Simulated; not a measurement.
Molecular dynamics of K₃S₂O₈, charge -1

input.yaml

```yaml
accuracy: low
crystal:
  lattice:
    - [3.07549, -5.081923, 0.0]
    - [3.07549, 5.081923, 0.0]
    - [-0.026859, 0.0, 8.190279]
  atoms:
    - { symbol: K, position: [0.71092469, 0.32896227, 0.7512468] }
    - { symbol: K, position: [-0.03613342, -0.12729539, 0.42652787] }
    - { symbol: K, position: [0.04952437, 0.05529163, 0.0382752] }
    - { symbol: S, position: [0.36258112, 0.67517642, 0.76962481] }
    - { symbol: S, position: [0.629983, 0.35528296, 0.24478312] }
    - { symbol: O, position: [0.30652727, 0.77886449, 0.92391895] }
    - { symbol: O, position: [0.68204911, 0.19175999, 0.11370049] }
    - { symbol: O, position: [0.79973136, 0.40079927, 0.39380217] }
    - { symbol: O, position: [0.19067148, 0.70291291, 0.63134435] }
    - { symbol: O, position: [0.29276251, 0.40041624, 0.79406381] }
    - { symbol: O, position: [0.67478713, 0.60562349, 0.1804108] }
    - { symbol: O, position: [0.35601125, 0.19005301, 0.28884083] }
    - { symbol: O, position: [0.63327768, 0.79337879, 0.72801412] }
total_charge: -1
basis:
  ecutwfc: 420.0
kpoints:
  mp_grid: { grid: [2, 2, 1] }
hamiltonian:
  xc: pbe
scf:
  occupations: { method: fermi_dirac, width: 0.05 }
  lower_state_search: "off"
md:
  timestep: 1
  n_steps: 110
  ensemble: nvt_langevin
  temperature: 800.0
  initial_velocities: maxwell_boltzmann
  seed: 25059
  friction: 0.02
```

Command:

```bash
$ dft run input.yaml --threads 1 --pin off --max-ram 3072MiB --backend cpu --events-out ev --progress --plain --runs-dir out
```

It goes on from the last frame of an earlier run, with new velocities.

Output, in part (step lines):

```
md step     0: t =     0.00 fs  T =   738.5 K  F+E_penalty+E_count = -10956.25240118 eV  E_kin = 1.240896 eV  (10 SCF iters)
md step     1: t =     1.00 fs  T =   770.0 K  F+E_penalty+E_count = -10956.29231893 eV  E_kin = 1.293917 eV  (9 SCF iters)
md step     2: t =     2.00 fs  T =   756.7 K  F+E_penalty+E_count = -10956.32833020 eV  E_kin = 1.271556 eV  (9 SCF iters)
md step     3: t =     3.00 fs  T =   787.9 K  F+E_penalty+E_count = -10956.36041338 eV  E_kin = 1.323932 eV  (9 SCF iters)
md step     4: t =     4.00 fs  T =   812.2 K  F+E_penalty+E_count = -10956.37826010 eV  E_kin = 1.364818 eV  (9 SCF iters)
md step     5: t =     5.00 fs  T =   785.3 K  F+E_penalty+E_count = -10956.37967734 eV  E_kin = 1.319600 eV  (7 SCF iters)
md step     6: t =     6.00 fs  T =   766.2 K  F+E_penalty+E_count = -10956.37718351 eV  E_kin = 1.287486 eV  (6 SCF iters)
md step     7: t =     7.00 fs  T =   801.6 K  F+E_penalty+E_count = -10956.37193631 eV  E_kin = 1.346944 eV  (7 SCF iters)
[... lines left out ...]
md step   109: t =   109.00 fs  T =   985.3 K  F+E_penalty+E_count = -10956.55451399 eV  E_kin = 1.655734 eV  (6 SCF iters)
md step   110: t =   110.00 fs  T =   947.4 K  F+E_penalty+E_count = -10956.47023349 eV  E_kin = 1.591938 eV  (9 SCF iters)
```

The steps, from the saved trajectory:

```csv
time (fs),T (K),potential energy less start (eV)
0.0,738,0.000
3.0,788,-0.108
6.0,766,-0.125
9.0,838,-0.079
12.0,797,-0.077
15.0,846,-0.169
18.0,904,-0.250
21.0,780,-0.178
24.0,846,-0.015
27.0,842,0.142
30.0,858,0.187
33.0,902,0.199
36.0,929,0.300
39.0,913,0.290
42.0,906,0.206
45.0,885,0.203
48.0,807,0.180
51.0,682,0.196
54.0,684,0.085
57.0,758,0.006
60.0,772,0.062
63.0,661,0.157
66.0,609,0.186
69.0,692,0.142
72.0,710,0.012
75.0,900,-0.061
78.0,882,0.028
81.0,951,0.101
84.0,997,0.080
87.0,928,0.049
90.0,887,0.129
93.0,669,0.284
96.0,692,0.369
99.0,669,0.323
102.0,701,0.088
105.0,972,-0.246
108.0,1011,-0.347
```

The run went to its last step. A run of 0.11 ps of so small a system gives no equilibrium averages. Limits of this set-up: coarse k mesh, low accuracy level, charged cell in a uniform background, uncorrected.

Mean squared displacements from the first frame to the last, about the centre of mass: K 0.12 Å², S 0.07 Å², O 0.27 Å².

Last frame:

```xyz
13
Lattice="3.0755 -5.0819 0.0000 3.0755 5.0819 0.0000 -0.0269 0.0000 8.1903" Properties=species:S:1:pos:R:3
K 2.730 -1.740 5.764
K -0.467 -0.135 3.457
K 0.097 -0.008 -0.023
S 3.085 1.805 6.112
S 2.947 -1.640 2.026
O 3.139 2.397 7.504
O 2.902 -2.864 1.281
O 3.448 -1.898 3.460
O 3.349 2.825 5.077
O 1.747 1.108 5.896
O 3.738 -0.669 1.334
O 1.488 -1.196 2.236
O 4.225 0.759 5.963
```

Time of the run: 13 min on 1 CPU thread of a shared host.
